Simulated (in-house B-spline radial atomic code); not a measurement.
# Pu²¹⁺: binding energies from hole states

Wanted: ΔSCF binding energies of Pu²¹⁺.

Method: Dirac-Hartree-Fock, average of configuration, Fermi nucleus, basis-set limit. Code: in-house B-spline radial atomic code version 1.

## (1) The system

| Quantity | Value |
| --- | --- |
| element | plutonium (Z = 94) |
| charge | +21 |
| electrons | 73 |
| configuration | [Xe] 4f14 5d5 |
| Hamiltonian | Dirac-Coulomb |
| nucleus | Fermi, rms radius 5.895 fm |

The outer shells:

[Xe] 4f14 5d5
```
[Xe] core
4f [↑↓][↑↓][↑↓][↑↓][↑↓][↑↓][↑↓]
5d [↑ ][↑ ][↑ ][↑ ][↑ ]
```

The boxes draw the filling by Hund's rule, which heavy ions in jj coupling don't follow; these runs average over all states of the configuration.

Settings, as recorded:

```ini
Z = 94
electrons = 73.0
configuration = [Xe] 4f14 5d5
hamiltonian = dirac
method = hf
spin_polarised = False
nucleus = fermi
rms_radius = 5.8948
mass_number = 244
atomic_mass = 244.064204401
speed_of_light = 137.035999084
```

The reference is known from an earlier run: -29503.191989 hartree in all. Up to eight levels, counted from the top:

| orbital | occupation | energy (eV) | <r> (bohr) |
| --- | --- | --- | --- |
| 4d5/2 | 6 | -1286.71 | 0.3477 |
| 4f5/2 | 6 | -920.77 | 0.3331 |
| 4f7/2 | 8 | -907.71 | 0.3382 |
| 5s1/2 | 2 | -804.68 | 0.6234 |
| 5p1/2 | 2 | -729.02 | 0.6404 |
| 5p3/2 | 4 | -656.66 | 0.7010 |
| 5d3/2 | 2 | -545.67 | 0.7456 |
| 5d5/2 | 3 | -533.60 | 0.7640 |

## (2) The 1s hole

Settings, as recorded:

```ini
Z = 94
electrons = 72.0
configuration = 1s1 2s2 2p6 3s2 3p6 3d10 4s2 4p6 4d10 4f14 5s2 5p6 5d5
hamiltonian = dirac
method = hf
spin_polarised = False
nucleus = fermi
rms_radius = 5.8948
mass_number = 244
atomic_mass = 244.064204401
speed_of_light = 137.035999084
```

## (3) The 2s hole

The settings differ from step 2 so:

```diff
@@ -2,3 +2,3 @@
 electrons = 72.0
-configuration = 1s1 2s2 2p6 3s2 3p6 3d10 4s2 4p6 4d10 4f14 5s2 5p6 5d5
+configuration = 1s2 2s1 2p6 3s2 3p6 3d10 4s2 4p6 4d10 4f14 5s2 5p6 5d5
 hamiltonian = dirac
```

## (4) The 2p1/2 hole

In configurations, a minus sign after the shell means j = l − 1/2 and a plus sign j = l + 1/2; the count of electrons follows.

The settings differ from step 3 so:

```diff
@@ -2,3 +2,3 @@
 electrons = 72.0
-configuration = 1s2 2s1 2p6 3s2 3p6 3d10 4s2 4p6 4d10 4f14 5s2 5p6 5d5
+configuration = 1s2 2s2 2p-1 2p+4 3s2 3p6 3d10 4s2 4p6 4d10 4f14 5s2 5p6 5d5
 hamiltonian = dirac
```

## (5) The 2p3/2 hole

The settings differ from step 4 so:

```diff
@@ -2,3 +2,3 @@
 electrons = 72.0
-configuration = 1s2 2s2 2p-1 2p+4 3s2 3p6 3d10 4s2 4p6 4d10 4f14 5s2 5p6 5d5
+configuration = 1s2 2s2 2p-2 2p+3 3s2 3p6 3d10 4s2 4p6 4d10 4f14 5s2 5p6 5d5
 hamiltonian = dirac
```

## (6) The 3s hole

The settings differ from step 5 so:

```diff
@@ -2,3 +2,3 @@
 electrons = 72.0
-configuration = 1s2 2s2 2p-2 2p+3 3s2 3p6 3d10 4s2 4p6 4d10 4f14 5s2 5p6 5d5
+configuration = 1s2 2s2 2p6 3s1 3p6 3d10 4s2 4p6 4d10 4f14 5s2 5p6 5d5
 hamiltonian = dirac
```

## (7) The 3p1/2 hole

The settings differ from step 6 so:

```diff
@@ -2,3 +2,3 @@
 electrons = 72.0
-configuration = 1s2 2s2 2p6 3s1 3p6 3d10 4s2 4p6 4d10 4f14 5s2 5p6 5d5
+configuration = 1s2 2s2 2p6 3s2 3p-1 3p+4 3d10 4s2 4p6 4d10 4f14 5s2 5p6 5d5
 hamiltonian = dirac
```

## (8) The 3p3/2 hole

The settings differ from step 7 so:

```diff
@@ -2,3 +2,3 @@
 electrons = 72.0
-configuration = 1s2 2s2 2p6 3s2 3p-1 3p+4 3d10 4s2 4p6 4d10 4f14 5s2 5p6 5d5
+configuration = 1s2 2s2 2p6 3s2 3p-2 3p+3 3d10 4s2 4p6 4d10 4f14 5s2 5p6 5d5
 hamiltonian = dirac
```

What does each hole state cost in eV, and how does that compare with the orbital energies or single holes?

**Answer**, as computed:

| hole | ΔSCF (eV) | with Breit, QED, recoil (eV) | −ε of the parent (eV) | −ε less ΔSCF (eV) |
| --- | --- | --- | --- | --- |
| 1s | 123071.4 | 122277.0 | 123167.1 | 95.71 |
| 2s | 23719.1 | 23607.6 | 23772.3 | 53.20 |
| 2p1/2 | 22873.0 | 22761.3 | 22932.1 | 59.13 |
| 2p3/2 | 18613.2 | 18550.5 | 18665.9 | 52.68 |
| 3s | 6453.26 | 6429.21 | 6479.49 | 26.22 |
| 3p1/2 | 6069.91 | 6046.62 | 6097.75 | 27.83 |
| 3p3/2 | 5074.00 | 5061.49 | 5098.38 | 24.39 |

Relaxation of the remaining electrons brings each binding energy under −ε, by 95.7 eV for 1s and 24.39 eV for 3p3/2. The difference of the 1s and 2p3/2 holes gives a Kα1 line at 103726.5 eV for this charge state (with Breit, QED and recoil). The spin-orbit splitting of the 2p hole is 4210.85 eV with those corrections. Values are for the free ion, measured from the vacuum level.

Time and hardware: 8 timed runs behind this took 0.91 to 1.3 s of wall time each (median 0.92 s), on one thread (processor not recorded).
